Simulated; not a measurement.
**Mg: response to biaxial strain in the a-b plane**

Aim: apply biaxial strain in the a-b plane to Mg from -4.5 to +4.5 %, where the length and tilt of c and the atoms relax, and follow energy, stress and any gap.

Method: DFT r2SCAN, scalar-relativistic, plane waves, PAW.

## 1. Starting point

It takes space group P6_3/mmc (No. 194, hexagonal). The conventional cell has a = 3.172 Å, b = 3.172 Å, c = 5.141 Å, α = 90.00°, β = 90.00°, γ = 120.00°. Around Mg (site symmetry -6m2) lie 12 Mg at 3.16 to 3.17 Å.

As a file:

```cif
data_structure
_symmetry_space_group_name_H-M 'P6_3/mmc'
_symmetry_Int_Tables_number 194
_cell_length_a 3.1720
_cell_length_b 3.1720
_cell_length_c 5.1412
_cell_angle_alpha 90.000
_cell_angle_beta 90.000
_cell_angle_gamma 120.000
_cell_volume 44.80
loop_
_atom_site_label
_atom_site_type_symbol
_atom_site_symmetry_multiplicity
_atom_site_Wyckoff_symbol
_atom_site_fract_x
_atom_site_fract_y
_atom_site_fract_z
_atom_site_occupancy
Mg1 Mg 2 c 0.33333 0.66667 0.25000 1
```

The structure comes from the Materials Project (structure only).

(A quick probe on a coarse mesh, which set the mesh and smearing, is not shown.)

## 3. Relaxing cell and atoms

File input.yaml:

```yaml
crystal:
  lattice:
    - [3.1720232863, 0.0, 0.0]
    - [-1.5860116431, 2.7470527473, 0.0]
    - [0.0, 0.0, 5.1412049]
  atoms:
    - { symbol: Mg, position: [0.33333333, 0.66666667, 0.25] }
    - { symbol: Mg, position: [0.66666667, 0.33333333, 0.75] }
basis:
  ecutwfc: 500
kpoints:
  mp_grid: { grid: [15, 15, 8] }
hamiltonian:
  xc: r2scan
scf:
  occupations: { method: gaussian, width: 0.1 }
output:
  forces: true
  stress: true
  eigenvalues: true
relax:
  adjacent_minimum: "off"
  f_tol: 0.005
  max_steps: 80
  cell: { stress_tol: 0.05 }
```

The session goes on with these runs: the unstrained reference; the cell strained by -1.5 %; strain +1.5 %; At -3.0 %; At +3.0 %; the cell strained by -4.5 %; the cell strained by +4.5 %.

Before running it: what results should come out? Wanted: relaxed cell; volume; (1/V) d²E/dε² at zero strain, cubic fit; strain of the free axis c per applied strain.

As calculated:

| quantity | value |
| --- | --- |
| relaxed cell | a = 3.194 Å, b = 3.194 Å, c = 5.104 Å, α = 90.00°, β = 90.00°, γ = 120.00° |
| space group (0.01 Å) | P6_3/mmc (No. 194) |
| volume | 22.55 Å³/atom |
| largest energy cost | 28.5 meV/atom at -4.5 % |
| (1/V) d²E/dε² at zero strain, cubic fit | 185 GPa |
| strain of the free axis c per applied strain | -0.43 |

What this shows: Relaxation raised the volume by 0.7 %. Against the measured lattice constant a of Mg, 3.209 Å (300 K; powder; quoted in “Thermoelastic equation of state and melting of Mg metal at high pressure and high temperature”, 2019, arxiv:1909.00645), the calculated 3.194 Å is off by -0.5 %. Against the measured lattice constant c of Mg, 5.211 Å (300 K; powder; quoted in “Thermoelastic equation of state and melting of Mg metal at high pressure and high temperature”, 2019, arxiv:1909.00645), the calculated 5.104 Å is off by -2.0 %. 2 values of this kind are on record (5.211 to 5.213 Å); this one was drawn at random, those with a stated uncertainty first. That is the cell relaxed with r2SCAN, without thermal expansion or zero-point motion. From the curvature follows twice the biaxial modulus: 185 GPa. Compression by 4.5 % costs 28.5 meV/atom and stretching 24.2. The free axis c moves against the applied strain (factor -0.43).

**Sources of the measured values.**

Magnesium, hexagonal close-packed (P6₃/mmc)

Q: What is the spacing of the hexagonal planes?
A: STEM fringes in the Mg layers of a Mg/Co multilayer give c/2 = 0.26 ± 0.01 nm, matching bulk Mg [3]. This agrees with the hexagonal close-packed structure but is too coarse to test a computed c.

Q: How stiff is it?
A: Nanoindentation of a diamond-polished polycrystal gives a Young modulus of 38 ± 2 GPa [2], below the usual 45 GPa or so.

Q: How well does it conduct?
A: At room temperature, a film on glass has a resistivity of 5.69 ± 0.06 μΩ cm, above the usual 4.4 μΩ cm or so, probably because of surface oxide or impurities [1]. Phonons and defects supply all of this, so a static, perfect crystal would show none.

Q: What do core-level spectra show?
A: XPS of an argon-sputtered film puts Mg 2p at 48.7 eV [6], a doubtful value about 1 eV below the usual one. In ball-milled Mg(B₃H₈)₂–MgH₂, a small, broad X-ray absorption peak near 1300 eV is assigned to metallic Mg at the surface [5].

Q: How does its deposition compare with sodium's?
A: In tetrahydrofuran, cyclic voltammetry places Mg deposition 0.57 V above that of Na [4], which is not a difference of standard potentials.

Sources

[1] "The highly tunable Mg-Ni-H switchable mirror system" (2005, arXiv:cond-mat/0503147)
[2] "Enhancing Magnesium Bioactivity for Biomedical Applications: Effects of Laser Texturing and Sandblasting on Surface Properties" (2024, doi:10.3390/ma17204978)
[3] "Investigation of the thermal stability of Mg/Co periodic multilayers for EUV applications" (2011, arXiv:1112.1292)
[4] "Magnesium-Sodium Hybrid Battery With High Voltage, Capacity and Cyclability" (2018, doi:10.3389/fchem.2018.00611)
[5] "Thermal Conversion of Unsolvated Mg(B3H8)2 to BH4– in the Presence of MgH2" (2021, doi:10.1021/acsaem.1c00159)
[6] "Destabilized Passivation Layer on Magnesium-Based Intermetallics as Potential Anode Active Materials for Magnesium Ion Batteries" (2019, doi:10.3389/fchem.2019.00007)

From “Thermoelastic equation of state and melting of Mg metal at high pressure and high temperature”, 2019, arxiv:1909.00645, for a powder of Mg at 300 K: lattice constant a 3.209 ± 0.002 Å; lattice constant c 5.211 ± 0.003 Å.

Wall time of the runs with 2 atoms in the input: r2SCAN single point (2 runs), 2.1 to 16 s each; r2SCAN cell relaxation (7 runs), 32 to 72 s each. They ran on 1 to 2 threads (processor not recorded). This isn't a like-for-like benchmark. The program was a development build.
